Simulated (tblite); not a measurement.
# GFN1-xTB run of C3H9As (trimethylarsine)

Wanted: vibrational wavenumbers of C3H9As (trimethylarsine). The job is set up through a Python script.

The results are computed with tblite 0.8.0.

14 further runs of the same task are left out: 14 set aside as unsound or not needed.

### Step 1. The system as given

The species is C3H9As (13 atoms), meant as a singlet with charge 0. SMILES: `C[As](C)C`. The shape was relaxed beforehand at GFN1-xTB.

Bond lengths: C1–As2 1.981 Å, As2–C3 1.981 Å, As2–C4 1.981 Å, C1–H5 1.088 Å, C1–H6 1.089 Å, C1–H7 1.088 Å, C3–H8 1.089 Å, C3–H9 1.088 Å, C3–H10 1.088 Å, C4–H11 1.088 Å, C4–H12 1.088 Å, C4–H13 1.089 Å. Some angles: C1–As2–C3 95.8°, C1–As2–C4 95.8°, C3–As2–C4 95.8°, As2–C1–H5 110.7°, As2–C1–H6 111.7°, As2–C1–H7 110.7°, As2–C3–H8 111.7°, As2–C3–H9 110.7°, As2–C3–H10 110.7°, As2–C4–H11 110.7°.

### Step 2. Vibrational wavenumbers at GFN1-xTB

Input file start.xyz:

```xyz
13

C     -0.572176     1.426886    -0.720016
As     0.624809    -0.144424    -0.867705
C      1.412578     0.034779     0.940859
C     -0.741875    -1.484439    -0.357668
H     -0.000020     2.351080    -0.765583
H     -1.130776     1.420878     0.214765
H     -1.286648     1.443789    -1.540271
H      0.646039     0.173639     1.701795
H      1.987739    -0.851924     1.198771
H      2.088198     0.886457     0.982740
H     -0.279841    -2.450774    -0.167160
H     -1.464752    -1.619926    -1.159332
H     -1.283275    -1.185992     0.538826
```

Input file xtb_job.py:

```python
import json
import numpy as np
from tblite.interface import Calculator
from tblite.interface import symbols_to_numbers
from ase.data import atomic_masses

symbols = list(map(str, np.loadtxt("start.xyz", skiprows=2, usecols=0, dtype=str, ndmin=1)))
numbers = np.array(symbols_to_numbers(symbols))
positions = np.loadtxt("start.xyz", skiprows=2, usecols=(1, 2, 3), ndmin=2) / 0.5291772

calculator = Calculator("GFN1-xTB", numbers, positions, charge=0, uhf=0)
calculator.set("verbosity", 0)
calculator.set("accuracy", 0.01)
wfn = calculator.singlepoint()
h = 0.005  # bohr
n = positions.size
H, D = np.zeros((n, n)), np.zeros((n, 3))
for a in range(n):
    g, d = [], []
    for sign in (1, -1):
        x = positions.ravel().copy()
        x[a] += sign * h
        calculator.update(x.reshape(-1, 3))
        y = calculator.singlepoint()
        g.append(y.get('gradient').ravel())
        d.append(y.get('dipole'))
    H[a], D[a] = (g[0] - g[1]) / (2 * h), (d[0] - d[1]) / (2 * h)
mass = np.repeat(atomic_masses[numbers], 3)
H = (H + H.T) / 2 / np.sqrt(np.outer(mass, mass))
# project out translations and rotations
com = positions - atomic_masses[numbers] @ positions / atomic_masses[numbers].sum()
T = [np.tile(v, len(numbers)) for v in np.eye(3)] + [np.cross(com, v).ravel() for v in np.eye(3)]
U, sv, _ = np.linalg.svd((np.array(T) * np.sqrt(mass)).T)
Q = U[:, (sv > 1e-3 * sv.max()).sum():]
w, V = np.linalg.eigh(Q.T @ H @ Q)
freq = np.sign(w) * np.sqrt(np.abs(w)) * 5140.487
inten = (((Q @ V).T / np.sqrt(mass)) @ D) ** 2
inten = inten.sum(axis=1) * 974.88
print(f"E = {wfn.get('energy'):.8f} Eh, max gradient {np.abs(wfn.get('gradient')).max():.2e} Eh/bohr")
print("mode   frequency/cm^-1   IR/(km/mol)")
for i, (v, s) in enumerate(zip(freq, inten), 1):
    print(f"{i:4d} {v:14.2f} {s:14.3f}")
zpe = freq[freq > 0].sum() / 2 / 219474.63
print(f"imaginary modes: {(freq < -10).sum()}, zero-point energy {zpe:.6f} Eh = {zpe * 2625.4996:.4f} kJ/mol")
out = {k: np.asarray(wfn.get(k)).tolist() for k in ("energy", "gradient", "charges", "dipole", "orbital-energies", "orbital-occupations")}
out.update(symbols=symbols, positions=(positions * 0.529177210903).tolist(), frequencies=freq.tolist(), intensities=inten.tolist(), zpe=zpe)
json.dump(out, open("results.json", "w"))
```

On the command line:

```console
python xtb_job.py
```

**Question.** What will come out? Wanted: total energy; dipole moment; HOMO energy; LUMO energy; HOMO–LUMO gap; largest force on an atom; lowest harmonic wavenumber; highest harmonic wavenumber; zero-point energy.

**Answer.** As computed:

Level: GFN1-xTB.

| quantity | value |
| --- | --- |
| total energy | -13.54706 Eh |
| dipole moment | 1.34 D |
| HOMO energy | -11.12 eV |
| LUMO energy | -5.08 eV |
| HOMO–LUMO gap | 6.04 eV |
| largest force on an atom | 0.001 eV/Å |
| lowest harmonic wavenumber | 116 cm⁻¹ |
| highest harmonic wavenumber | 3071 cm⁻¹ |
| zero-point energy | 284.2 kJ/mol |

In words: All 33 modes are real, so the shape is a minimum at this level. Mulliken charges run from -0.14 on C1 to +0.13 on As2. The measured dipole moment is 0.86 D (NIST CCCBDB); the computed value is 0.48 D (56 %) too high.

**Sources of the measured values.**

NIST CCCBDB quotes, for the gas: dipole moment 0.86 D.

The tblite run behind this (13 atoms in its input) took 0.66 s (wall time) on one thread of Arm Neoverse V1. The host was shared with other jobs, which can slow a run.
